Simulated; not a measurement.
# InTe3Mo: a trial structure relaxed

Aim: relax a trial structure of InTe3Mo and see where it ends.

Method: DFT PBE, scalar-relativistic, plane waves, PAW.

## 1. The starting structure

It takes space group Pm-3m (No. 221, cubic). The conventional cell has a = 5.811 Å, b = 5.811 Å, c = 5.811 Å, α = 90.00°, β = 90.00°, γ = 90.00°. In (site symmetry m-3m) is surrounded by 12 Te at 4.11 Å. Around Te (site symmetry 4/mmm) lie 2 Mo at 2.91 Å and 4 In at 4.11 Å. Mo (site symmetry m-3m) is surrounded by 6 Te at 2.91 Å.

As a file:

```cif
data_structure
_symmetry_space_group_name_H-M 'P 1'
_symmetry_Int_Tables_number 1
_cell_length_a 5.8114
_cell_length_b 5.8114
_cell_length_c 5.8114
_cell_angle_alpha 90.000
_cell_angle_beta 90.000
_cell_angle_gamma 90.000
_cell_volume 196.27
loop_
_atom_site_label
_atom_site_type_symbol
_atom_site_fract_x
_atom_site_fract_y
_atom_site_fract_z
_atom_site_occupancy
In1 In 0.00000 0.00000 0.00000 1
Te1 Te 0.00000 0.50000 0.50000 1
Te2 Te 0.50000 0.00000 0.50000 1
Te3 Te 0.50000 0.50000 0.00000 1
Mo1 Mo 0.50000 0.50000 0.50000 1
```

Lengths come from tabulated atomic sizes and are only a guess.

## 2. Probe: one point on a coarse mesh

The input, input.yaml:

```yaml
crystal:
  lattice:
    - [5.81142117, 0.0, 0.0]
    - [0.0, 5.81142117, 0.0]
    - [0.0, 0.0, 5.81142117]
  atoms:
    - { symbol: In, position: [0.0, 0.0, 0.0] }
    - { symbol: Te, position: [0.0, 0.5, 0.5] }
    - { symbol: Te, position: [0.5, 0.0, 0.5] }
    - { symbol: Te, position: [0.5, 0.5, 0.0] }
    - { symbol: Mo, position: [0.5, 0.5, 0.5] }
basis:
  ecutwfc: 420
kpoints:
  mp_grid: { grid: [4, 4, 4] }
hamiltonian:
  xc: pbe
scf:
  occupations: { method: gaussian, width: 0.1 }
  lower_state_search: "off"
output:
  forces: true
  stress: true
  eigenvalues: true
```

Command:

```
dft run input.yaml --threads 1 --pin off --max-ram 2560MiB --backend cpu --events-out ev --progress --plain --runs-dir out
```

What it wrote (excerpt; [...] marks lines left out):

```text
Warning: RAYON_NUM_THREADS=1 ignored (pool sized by the plan → 1); use --threads N
[...]
Pseudopotentials: kind: paw
Pseudopotential: In, paw, valence charge 13, recommended cutoff 420 eV (normal), In.paw
Pseudopotential: Te, paw, valence charge 16, recommended cutoff 420 eV (normal), Te.paw
Pseudopotential: Mo, paw, valence charge 14, recommended cutoff 420 eV (normal), Mo.paw
Functional definition: PBE
[...]
Crystal: 5 atoms, lattice volume = 196.267 Å³
Basis set: ecut = 420 eV, 3887 PW (Γ), exchange–correlation on 80×80×80 points (8 copies of the dense FFT grid, shifted against one another)
Bands: 45, of which v1, the nominal top of the filled ones, is band 38 counted from 1 (37 counted from 0)
Symmetry: 48 space group operations
Space group: Pm-3m (ITA 221), of the structure as read, at distance tolerance 5.8e-5 Å
k-points: 10 of 64
[...]
SCF iter   1: F=—  HF=-31491.281505 eV  |F-HF|=—  |Δ(HF+E_count)|=         —  Δρ=1.04e-2  dr2=3.61e-1  ethr=1.77e-3  ⟨swp⟩=6.9  Hψ=1666  notcnv=0  defer=1
[...]
SCF iter   7: F=-31491.262094 eV  HF=-31491.262094 eV  |F-HF|=2.30e-8  |Δ(HF+E_count)|=   3.34e-7  Δρ=3.80e-6  dr2=4.16e-8  ethr=1.33e-10  ⟨swp⟩=6.9  Hψ=2178  notcnv=0
[...]
SCF converged after 7 iterations
Free energy (F): -31491.262094 eV
[...]
E sigma→0 (E₀):  -31491.244968 eV
Entropy (-TS):   -0.034252 eV (-6.850 meV/atom)
Fermi energy:    6.199954 eV
[...]
--- Forces (eV/Å), atoms counted from 1 ---
  atom   1  In    -0.00000000     0.00000000     0.00000000
  atom   2  Te     0.00000000     0.00000000    -0.00000000
  atom   3  Te     0.00000000    -0.00000000    -0.00000000
  atom   4  Te     0.00000000    -0.00000000     0.00000000
  atom   5  Mo     0.00000000    -0.00000000     0.00000000
[...]
--- Stress (GPa, compression-positive) ---
       -6.742458       0.000000       0.000000
        0.000000      -6.742458       0.000000
       -0.000000       0.000000      -6.742458
  P = ⅓ Tr σ = -6.7425 GPa (-67.425 kbar)
--- Band table (eV; the first three rows and the last of 10) ---
[...]
```

Run time: 4.4 s. Hardware: 1 thread of Arm Neoverse V2, shared host; peak memory 0.44 GiB.

Read-out: pressure -6.7 GPa, largest force 0.00 eV/Å, gap on this mesh none (metal). A cheap, loose relaxation comes first.

## 3. Rough relaxation on the coarse mesh

input.yaml: that of step 2 with these lines changed.

```diff
@@ -24 +24,6 @@
   eigenvalues: true
+relax:
+  adjacent_minimum: "off"
+  f_tol: 0.04
+  max_steps: 70
+  cell: { stress_tol: 0.4 }
```

Command:

```
dft run input.yaml --threads 1 --pin off --max-ram 2560MiB --backend cpu --events-out ev --progress --plain --runs-dir out
```

What it wrote:

```text
Warning: RAYON_NUM_THREADS=1 ignored (pool sized by the plan → 1); use --threads N
Engine: dft, aarch64-unknown-linux-gnu
[... 5 set-up lines as earlier in the session ...]
  parameter kappa = 0.804
  parameter beta = 0.06672455060314922
  exchange = pbe_x(kappa = kappa, mu = beta*pi^2/3)
  correlation = pbe_c(beta = beta)
Crystal: 5 atoms, lattice volume = 196.267 Å³
Basis set: ecut = 420 eV, 3887 PW (Γ), exchange–correlation on 80×80×80 points (8 copies of the dense FFT grid, shifted against one another)
Bands: 45, of which v1, the nominal top of the filled ones, is band 38 counted from 1 (37 counted from 0)
[... 2 set-up lines as earlier in the session ...]
k-points: 10 of 64
Non-local potential: In, projectors of the file, l = 0: 2, l = 1: 2, l = 2: 2, l = 3: 2
Non-local potential: Te, projectors of the file, l = 0: 2, l = 1: 2, l = 2: 2, l = 3: 2
Non-local potential: Mo, projectors of the file, l = 0: 3, l = 1: 2, l = 2: 2, l = 3: 1
PAW form: soft (Blöchl's): semilocal exchange-correlation on the pseudo side does not see the compensation charge
PAW one-centre angular grid: In, 590 points (default); XC on 64 Gauss nodes
PAW one-centre angular grid: Te, 590 points (default); XC on 64 Gauss nodes
PAW one-centre angular grid: Mo, 590 points (default); XC on 64 Gauss nodes
Initial density: superposition of atomic densities (neutral atoms: chi_scale 0, normalization atom), corrected by the library's trained network
Initial wavefunctions: pseudopotential atomic-orbital guess
Functional: x = pbe(κ = 0.804, μ = 0.2195149727645171), c = pbe(β = 0.06672455060314922)
SCF iter   1: F=—  HF=-31491.281505 eV  |F-HF|=—  |Δ(HF+E_count)|=         —  Δρ=1.04e-2  dr2=3.61e-1  ethr=1.77e-3  ⟨swp⟩=6.9  Hψ=1666  notcnv=0  defer=1
preconditioner: auto → LDOS  [insulator: Δε(μ)=0.123 eV  Ē_g=8.551 eV  σ=0.100 eV  W_gap=0.56  n_scr=32 (ndim 8)  ℏωp=16.1 eV  f_vac=0.041  D(μ)=8.26/eV (n_scr^D=80)  ε∞_Penn≈4.6  β→1.0]
SCF iter   2: F=—  HF=-31491.267234 eV  |F-HF|=—  |Δ(HF+E_count)|=   1.43e-2  Δρ=3.91e-3  dr2=7.82e-2  ethr=4.81e-4  ⟨swp⟩=1.2  Hψ=532  notcnv=0
SCF iter   3: F=—  HF=-31491.262404 eV  |F-HF|=—  |Δ(HF+E_count)|=   4.83e-3  Δρ=9.25e-4  dr2=1.52e-3  ethr=1.04e-4  ⟨swp⟩=1.6  Hψ=451  notcnv=0  defer=1
SCF iter   4: F=—  HF=-31491.262279 eV  |F-HF|=—  |Δ(HF+E_count)|=   1.25e-4  Δρ=4.26e-4  dr2=3.02e-4  ethr=2.02e-6  ⟨swp⟩=2.0  Hψ=629  notcnv=0  defer=1
SCF iter   5: F=—  HF=-31491.262173 eV  |F-HF|=—  |Δ(HF+E_count)|=   1.06e-4  Δρ=1.45e-4  dr2=6.14e-5  ethr=4.03e-7  ⟨swp⟩=2.0  Hψ=565  notcnv=0  defer=1
SCF iter   6: F=—  HF=-31491.262094 eV  |F-HF|=—  |Δ(HF+E_count)|=   7.91e-5  Δρ=3.15e-5  dr2=2.56e-6  ethr=8.18e-8  ⟨swp⟩=2.1  Hψ=642  notcnv=0  defer=1
SCF iter   7: F=-31491.262094 eV  HF=-31491.262094 eV  |F-HF|=2.30e-8  |Δ(HF+E_count)|=   3.34e-7  Δρ=3.80e-6  dr2=4.16e-8  ethr=1.33e-10  ⟨swp⟩=6.9  Hψ=2178  notcnv=0
SCF 1 converged in 7 iterations: F = -31491.262094 eV  dr2 = 4.16e-8
relax step   1: F+E_penalty+E_count = -31491.26209358 eV  Δ(F+E_penalty+E_count) = +0.000e0 eV  max|allowed force component| = 3.113e-29 eV/Å  Δτ_max = 0.0000 Å  P = -6.742 GPa  Ω = 196.267 Å³  (7 SCF iters, dr2 threshold 1.00e-7 eV, accepted)
Crystal: 5 atoms, lattice volume = 168.939 Å³
Basis set: ecut = 420 eV, 3287 PW (Γ), exchange–correlation on 80×80×80 points (8 copies of the dense FFT grid, shifted against one another)
Initial density: handed on by an earlier stage of this run
Initial wavefunctions: those handed on with the density
iter 1 solved again at ethr=4.47e-5 eV; its pass at ethr=3.10e-3 eV (dr2=3.35e-2 eV) is discarded
SCF iter   1: F=—  HF=-31492.179834 eV  |F-HF|=—  |Δ(HF+E_count)|=         —  Δρ=4.25e-3  dr2=3.40e-2  ethr=4.47e-5  ⟨swp⟩=2.0  Hψ=2323  notcnv=0
preconditioner: auto → LDOS  [metal: Δε(μ)=0.099 eV  Ē_g=8.959 eV  σ=0.100 eV  W_gap=0.47  n_scr=32 (ndim 8)  ℏωp=17.4 eV  f_vac=0.016  D(μ)=6.37/eV (n_scr^D=56)  β→1.0]
SCF iter   2: F=—  HF=-31492.169473 eV  |F-HF|=—  |Δ(HF+E_count)|=   1.04e-2  Δρ=1.13e-3  dr2=1.11e-3  ethr=4.47e-5  ⟨swp⟩=2.0  Hψ=631  notcnv=0
SCF iter   3: F=—  HF=-31492.170312 eV  |F-HF|=—  |Δ(HF+E_count)|=   8.39e-4  Δρ=6.55e-4  dr2=6.90e-4  ethr=1.48e-6  ⟨swp⟩=2.0  Hψ=634  notcnv=0
SCF iter   4: F=—  HF=-31492.170133 eV  |F-HF|=—  |Δ(HF+E_count)|=   1.80e-4  Δρ=2.21e-4  dr2=1.22e-4  ethr=9.20e-7  ⟨swp⟩=2.0  Hψ=596  notcnv=0
SCF iter   5: F=—  HF=-31492.170090 eV  |F-HF|=—  |Δ(HF+E_count)|=   4.28e-5  Δρ=8.71e-5  dr2=1.21e-5  ethr=1.63e-7  ⟨swp⟩=2.3  Hψ=704  notcnv=0
SCF iter   6: F=—  HF=-31492.170088 eV  |F-HF|=—  |Δ(HF+E_count)|=   1.84e-6  Δρ=1.51e-5  dr2=6.32e-7  ethr=1.62e-8  ⟨swp⟩=2.0  Hψ=612  notcnv=0
SCF iter   7: F=-31492.170088 eV  HF=-31492.170088 eV  |F-HF|=4.31e-9  |Δ(HF+E_count)|=   7.87e-8  Δρ=1.83e-6  dr2=8.63e-9  ethr=6.67e-10  ⟨swp⟩=6.5  Hψ=1774  notcnv=0
SCF 2 converged in 7 iterations: F = -31492.170088 eV  dr2 = 8.63e-9
relax step   2: F+E_penalty+E_count = -31492.17008784 eV  Δ(F+E_penalty+E_count) = -9.080e-1 eV  max|allowed force component| = 8.493e-29 eV/Å  Δτ_max = 0.0000 Å  P = -3.285 GPa  Ω = 168.939 Å³  energy of the carried Pulay correction = +3.620e-3 eV  (7 SCF iters, dr2 threshold 5.00e-7 eV, accepted)
Crystal: 5 atoms, lattice volume = 149.279 Å³
Basis set: ecut = 420 eV, 2945 PW (Γ), exchange–correlation on 80×80×80 points (8 copies of the dense FFT grid, shifted against one another)
iter 1 solved again at ethr=9.02e-5 eV; its pass at ethr=3.10e-3 eV (dr2=6.77e-2 eV) is discarded
SCF iter   1: F=—  HF=-31492.277623 eV  |F-HF|=—  |Δ(HF+E_count)|=         —  Δρ=5.68e-3  dr2=6.84e-2  ethr=9.02e-5  ⟨swp⟩=1.3  Hψ=2437  notcnv=0
preconditioner: auto → Resta (q_TF=auto, 2.433 Å⁻¹)  ε∞=4.9  [insulator: Δε(μ)=0.135 eV  Ē_g=9.405 eV  σ=0.100 eV  W_gap=0.52  n_scr=32 (ndim 8)  ℏωp=18.5 eV  f_vac=0.003  D(μ)=3.67/eV (n_scr^D=26)  ε∞_Penn≈4.9]
SCF iter   2: F=—  HF=-31492.270508 eV  |F-HF|=—  |Δ(HF+E_count)|=   7.11e-3  Δρ=2.95e-3  dr2=1.75e-2  ethr=9.02e-5  ⟨swp⟩=1.0  Hψ=450  notcnv=0
SCF iter   3: F=—  HF=-31492.267687 eV  |F-HF|=—  |Δ(HF+E_count)|=   2.82e-3  Δρ=2.38e-4  dr2=1.21e-4  ethr=2.33e-5  ⟨swp⟩=1.9  Hψ=492  notcnv=0
SCF iter   4: F=—  HF=-31492.267747 eV  |F-HF|=—  |Δ(HF+E_count)|=   5.97e-5  Δρ=7.81e-5  dr2=1.23e-5  ethr=1.62e-7  ⟨swp⟩=2.5  Hψ=702  notcnv=0
SCF iter   5: F=—  HF=-31492.267747 eV  |F-HF|=—  |Δ(HF+E_count)|=   5.19e-7  Δρ=1.95e-5  dr2=8.93e-7  ethr=1.64e-8  ⟨swp⟩=3.0  Hψ=935  notcnv=0
SCF iter   6: F=-31492.267748 eV  HF=-31492.267748 eV  |F-HF|=1.00e-8  |Δ(HF+E_count)|=   3.03e-7  Δρ=5.52e-6  dr2=9.01e-8  ethr=6.67e-10  ⟨swp⟩=8.0  Hψ=1836  notcnv=0
SCF 3 converged in 6 iterations: F = -31492.267748 eV  dr2 = 9.01e-8
relax step   3: F+E_penalty+E_count = -31492.26774774 eV  Δ(F+E_penalty+E_count) = -9.766e-2 eV  max|allowed force component| = 1.062e-29 eV/Å  Δτ_max = 0.0000 Å  P = +2.446 GPa  Ω = 149.279 Å³  energy of the carried Pulay correction = +6.580e-3 eV  (6 SCF iters, dr2 threshold 5.00e-7 eV, accepted)
Crystal: 5 atoms, lattice volume = 157.081 Å³
Basis set: ecut = 420 eV, 3071 PW (Γ), exchange–correlation on 80×80×80 points (8 copies of the dense FFT grid, shifted against one another)
iter 1 solved again at ethr=3.32e-5 eV; its pass at ethr=3.10e-3 eV (dr2=2.49e-2 eV) is discarded
SCF iter   1: F=—  HF=-31492.316926 eV  |F-HF|=—  |Δ(HF+E_count)|=         —  Δρ=2.64e-3  dr2=2.47e-2  ethr=3.32e-5  ⟨swp⟩=1.3  Hψ=2084  notcnv=0
preconditioner: auto → Resta (q_TF=auto, 2.412 Å⁻¹)  ε∞=4.8  [insulator: Δε(μ)=0.129 eV  Ē_g=9.196 eV  σ=0.100 eV  W_gap=0.61  n_scr=32 (ndim 8)  ℏωp=18.0 eV  f_vac=0.007  D(μ)=5.19/eV (n_scr^D=32)  ε∞_Penn≈4.8]
SCF iter   2: F=—  HF=-31492.314799 eV  |F-HF|=—  |Δ(HF+E_count)|=   2.13e-3  Δρ=1.32e-3  dr2=5.59e-3  ethr=3.30e-5  ⟨swp⟩=1.0  Hψ=450  notcnv=0
SCF iter   3: F=—  HF=-31492.314086 eV  |F-HF|=—  |Δ(HF+E_count)|=   7.14e-4  Δρ=1.39e-4  dr2=3.74e-5  ethr=7.46e-6  ⟨swp⟩=1.3  Hψ=470  notcnv=0
SCF iter   4: F=—  HF=-31492.314111 eV  |F-HF|=—  |Δ(HF+E_count)|=   2.49e-5  Δρ=4.43e-5  dr2=4.16e-6  ethr=4.99e-8  ⟨swp⟩=2.9  Hψ=719  notcnv=0
iter 5 did not close the SCF: its close was put off for the readings that it lacked (scf_convergence_deferred on its scf_iter line)
SCF iter   5: F=-31492.314111 eV  HF=-31492.314111 eV  |F-HF|=1.24e-7  |Δ(HF+E_count)|=   3.99e-8  Δρ=1.36e-5  dr2=3.78e-7  ethr=5.55e-9  ⟨swp⟩=2.6  Hψ=798  notcnv=0
SCF iter   6: F=-31492.314111 eV  HF=-31492.314111 eV  |F-HF|=6.13e-9  |Δ(HF+E_count)|=   1.67e-7  Δρ=3.52e-6  dr2=4.41e-8  ethr=5.05e-10  ⟨swp⟩=5.0  Hψ=1821  notcnv=0
SCF 4 converged in 6 iterations: F = -31492.314111 eV  dr2 = 4.41e-8
relax step   4: F+E_penalty+E_count = -31492.31411085 eV  Δ(F+E_penalty+E_count) = -4.636e-2 eV  max|allowed force component| = 1.562e-29 eV/Å  Δτ_max = 0.0000 Å  P = -0.348 GPa  Ω = 157.081 Å³  energy of the carried Pulay correction = +5.365e-3 eV  (6 SCF iters, dr2 threshold 5.00e-7 eV, accepted)
Initial wavefunctions: pseudopotential atomic-orbital guess (no wavefunctions were taken with the density)
iter 1 solved again at ethr=3.62e-7 eV; its pass at ethr=3.10e-3 eV (dr2=2.72e-4 eV) is discarded
SCF iter   1: F=—  HF=-31492.309660 eV  |F-HF|=—  |Δ(HF+E_count)|=         —  Δρ=2.29e-4  dr2=1.22e-5  ethr=3.62e-7  ⟨swp⟩=4.0  Hψ=2904  notcnv=0
preconditioner: auto → Resta (q_TF=auto, 2.412 Å⁻¹)  ε∞=4.8  [insulator: Δε(μ)=0.113 eV  Ē_g=9.199 eV  σ=0.100 eV  W_gap=0.54  n_scr=32 (ndim 8)  ℏωp=18.0 eV  f_vac=0.008  D(μ)=5.16/eV (n_scr^D=32)  ε∞_Penn≈4.8]
SCF iter   2: F=—  HF=-31492.309681 eV  |F-HF|=—  |Δ(HF+E_count)|=   2.12e-5  Δρ=1.14e-4  dr2=2.90e-6  ethr=1.62e-8  ⟨swp⟩=2.0  Hψ=780  notcnv=0
SCF iter   3: F=—  HF=-31492.309678 eV  |F-HF|=—  |Δ(HF+E_count)|=   2.99e-6  Δρ=2.05e-5  dr2=1.56e-7  ethr=3.87e-9  ⟨swp⟩=2.0  Hψ=810  notcnv=0
iter 4 did not close the SCF: its close was put off for the readings that it lacked (scf_convergence_deferred on its scf_iter line)
SCF iter   4: F=-31492.309678 eV  HF=-31492.309678 eV  |F-HF|=1.31e-10  |Δ(HF+E_count)|=   1.38e-7  Δρ=1.40e-6  dr2=2.36e-9  ethr=2.08e-10  ⟨swp⟩=2.1  Hψ=771  notcnv=0
iter 5 did not close the SCF: its close was put off for the readings that it lacked (scf_convergence_deferred on its scf_iter line)
SCF iter   5: F=-31492.309678 eV  HF=-31492.309678 eV  |F-HF|=9.09e-11  |Δ(HF+E_count)|=  3.86e-10  Δρ=3.36e-7  dr2=2.52e-10  ethr=3.15e-12  ⟨swp⟩=2.0  Hψ=646  notcnv=0
SCF iter   6: F=-31492.309678 eV  HF=-31492.309678 eV  |F-HF|=3.64e-11  |Δ(HF+E_count)|=  1.09e-10  Δρ=1.22e-7  dr2=3.79e-11  ethr=1.00e-12  ⟨swp⟩=3.2  Hψ=1549  notcnv=0
SCF 5 converged in 6 iterations: F = -31492.309678 eV  dr2 = 3.79e-11
relax step   5: F+E_penalty+E_count = -31492.30967816 eV  Δ(F+E_penalty+E_count) = +4.433e-3 eV  max|allowed force component| = 1.170e-29 eV/Å  Δτ_max = 0.0000 Å  P = -0.362 GPa  Ω = 157.081 Å³  stress off target by 3.62e-1 GPa  SCF on the basis re-selected at this cell (its energy is not comparable with the rows above)  (6 SCF iters)
basis re-selected at this cell: Δ(F+E_penalty+E_count) = +4.433e-3 eV, ΔP = -0.014 GPa vs the last step (what re-selecting the basis moved, of the pressure what is left beyond the Pulay correction that the steps carried, after the strain that the cell walked since its last selection, with what the two solves' SCF thresholds leave and, on support functions, any second-order correction that the steps lacked; it is no measure of the basis error at this ecutwfc). This SCF's stress stands 3.62e-1 GPa from its target on what of the cell is left free (relax.cell.stress_tol is 4.00e-1 GPa) and its largest allowed force component is 1.17e-29 eV/Å (relax.f_tol is 4.00e-2 eV/Å): within both
SCF converged after 6 iterations
Free energy (F): -31492.309678 eV
Harris-Foulkes:  -31492.309678 eV  (|F-HF|=3.64e-11)
Internal energy: -31492.283893 eV  (E = F + TS)
E sigma→0 (E₀):  -31492.296786 eV
Entropy (-TS):   -0.025785 eV (-5.157 meV/atom)
Fermi energy:    9.053321 eV
--- Per-component energies (eV) ---
  E_band       = -1032.026150
  E_kinetic    = 1219.152023
  E_local      = -6721.668617  (includes V_loc(G=0)·N_el)
  E_nonlocal   = -420.064580
  E_hartree    = 3554.293954
  E_xc         = -769.409755
  E_vxc        = -637.176901  (∫ρ·V_xc dr)
  E_paw        = -21339.412864  (= ΣΔE_a)
  E_vpaw       = -1580.855678  (= ΣTr[D̂ρ^β])
  E_aug_tail   = -0.000440  (compensation charges beyond the density's cutoff)
  E_ewald      = -7015.173614
  E_smearing   = -0.025785  (= −TS)
  E_closure    = -0.000000  (closes the sum)
  Σ components = -31492.309678   (vs F -31492.309678, Δ=0.00e0)
--- Forces (eV/Å), atoms counted from 1 ---
  atom   1  In    -0.00000000    -0.00000000    -0.00000000
  atom   2  Te    -0.00000000    -0.00000000     0.00000000
  atom   3  Te     0.00000000     0.00000000     0.00000000
  atom   4  Te     0.00000000    -0.00000000     0.00000000
  atom   5  Mo    -0.00000000    -0.00000000    -0.00000000
  max |Σ_I F_I| component: 2.25e-29 eV/Å
--- Stress (GPa, compression-positive) ---
       -0.362006      -0.000000      -0.000000
       -0.000000      -0.362006      -0.000000
       -0.000000      -0.000000      -0.362006
  P = ⅓ Tr σ = -0.3620 GPa (-3.620 kbar)
--- Band table (eV; the first three rows and the last of 10) ---
  k-point 0: bands = ["-52.5239", "-27.7747", "-27.7738", "-27.7738", "-27.7432", "-27.7432", "-27.7432", "-27.7391", "-27.7391", "-27.7384", "-27.7384", "-27.7384", "-27.7337", "-27.7308", "-27.7308", "-27.7308", "-26.6356", "-26.6356", "-26.6356", "-5.5029", "-5.5029", "-5.4991", "-5.4991", "-5.4991", "-3.2046", "-1.6157", "-1.6157", "5.0371", "5.0371", "5.0371", "5.0561", "7.6154", "7.6154", "7.6154", "7.9793", "7.9793", "7.9793", "8.6235", "8.6235", "8.6235", "9.0799", "9.0799", "12.5299", "13.0358", "13.0358"]
  k-point 1: bands = ["-52.5239", "-27.8081", "-27.7744", "-27.7738", "-27.7431", "-27.7421", "-27.7421", "-27.7391", "-27.7385", "-27.7384", "-27.7384", "-27.7384", "-27.7344", "-27.7332", "-27.7332", "-27.7308", "-26.6341", "-26.6341", "-26.5980", "-5.5020", "-5.5011", "-5.5000", "-5.5000", "-5.4991", "-3.0051", "-1.7217", "-1.6059", "4.2186", "5.2232", "5.2232", "5.3790", "6.6676", "6.6676", "7.6253", "7.6729", "7.7854", "8.4641", "8.4641", "9.1009", "9.1265", "9.1265", "10.0273", "11.8868", "12.3803", "12.3803"]
  k-point 2: bands = ["-52.5238", "-27.8401", "-27.7744", "-27.7738", "-27.7429", "-27.7394", "-27.7394", "-27.7391", "-27.7390", "-27.7390", "-27.7387", "-27.7373", "-27.7366", "-27.7366", "-27.7355", "-27.7308", "-26.6326", "-26.6326", "-26.5624", "-5.5011", "-5.5009", "-5.5009", "-5.4993", "-5.4990", "-2.7275", "-1.9105", "-1.5959", "4.3255", "4.4107", "5.6869", "5.6869", "5.8723", "5.8723", "7.4190", "7.6353", "8.4165", "8.6024", "8.6024", "9.1121", "9.5201", "9.5201", "9.8518", "11.2357", "11.9967", "11.9967"]
  k-point 9: bands = ["-52.5235", "-27.8440", "-27.8440", "-27.8440", "-27.7405", "-27.7404", "-27.7404", "-27.7404", "-27.7384", "-27.7384", "-27.7384", "-27.7378", "-27.7378", "-27.7326", "-27.7326", "-27.7326", "-26.5570", "-26.5570", "-26.5570", "-5.5058", "-5.5058", "-5.5058", "-5.4960", "-5.4960", "-1.7456", "-1.7456", "-1.7456", "3.0821", "4.4497", "4.4497", "4.4497", "4.8113", "4.8862", "4.8862", "9.1189", "9.1189", "9.1189", "9.5893", "9.5893", "9.5893", "13.6589", "13.6589", "13.6589", "14.1973", "14.1973"]
--- Relaxed structure (4 steps of the walk, 4 accepted, 1 SCFs on fresh bases) ---
  F+E_penalty+E_count = -31492.30967816 eV   max|allowed force component| = 1.170e-29 eV/Å   (the final SCF, on the basis selected at the relaxed cell)
  cell:  # Å, volume = 157.0806 Å³
    - [5.3956134537133575, -8.482116463405451e-33, -7.703719777548943e-34]
    - [-4.373465915379348e-33, 5.3956134537133575, -1.0271626370065257e-33]
    - [2.567906592516315e-34, -1.0271626370065257e-33, 5.3956134537133575]
  atoms:
    - { symbol: In, position: [1.6086916891577578e-35, 3.037872717802973e-36, 2.416489661987069e-37] }
    - { symbol: Te, position: [-1.6017874329676e-35, 0.5, 0.5] }
    - { symbol: Te, position: [0.5, 5.109149571474985e-36, 0.5] }
    - { symbol: Te, position: [0.5, 0.5, 2.416489661585435e-37] }
    - { symbol: Mo, position: [0.5, 0.5, 0.5] }
```

It took 24 s on 1 thread of Arm Neoverse V2, shared host; peak memory 0.46 GiB.

The steps of the relaxation:

| step | energy from step 1 (eV/cell) | largest force component (eV/Å) | pressure (GPa) | volume (Å³) |
| --- | --- | --- | --- | --- |
| 1 | 0.0000 | 0.0000 | -6.74 | 196.27 |
| 2 | -0.9080 | 0.0000 | -3.28 | 168.94 |
| 3 | -1.0057 | 0.0000 | 2.45 | 149.28 |
| 4 | -1.0520 | 0.0000 | -0.35 | 157.08 |
| 5 | -1.0476 | 0.0000 | -0.36 | 157.08 |

Step 1 is the start. Step 5 repeats the geometry before it on a plane-wave basis chosen anew for that cell, so its energy need not be comparable with the rows above.

|  | before | after | change |
| --- | --- | --- | --- |
| a (Å) | 5.811 | 5.396 | -7.2 % |
| b (Å) | 5.811 | 5.396 | -7.2 % |
| c (Å) | 5.811 | 5.396 | -7.2 % |
| volume (Å³/atom) | 39.25 | 31.42 | -20.0 % |
| shortest distance (Å) | 2.906 | 2.698 | -7.2 % |
| space group (0.01 Å) | Pm-3m | Pm-3m | same |

Forces and stress were held to the start's 48 operations: a distortion of lower symmetry was not tested.

(Continued in part 2 of 2.)
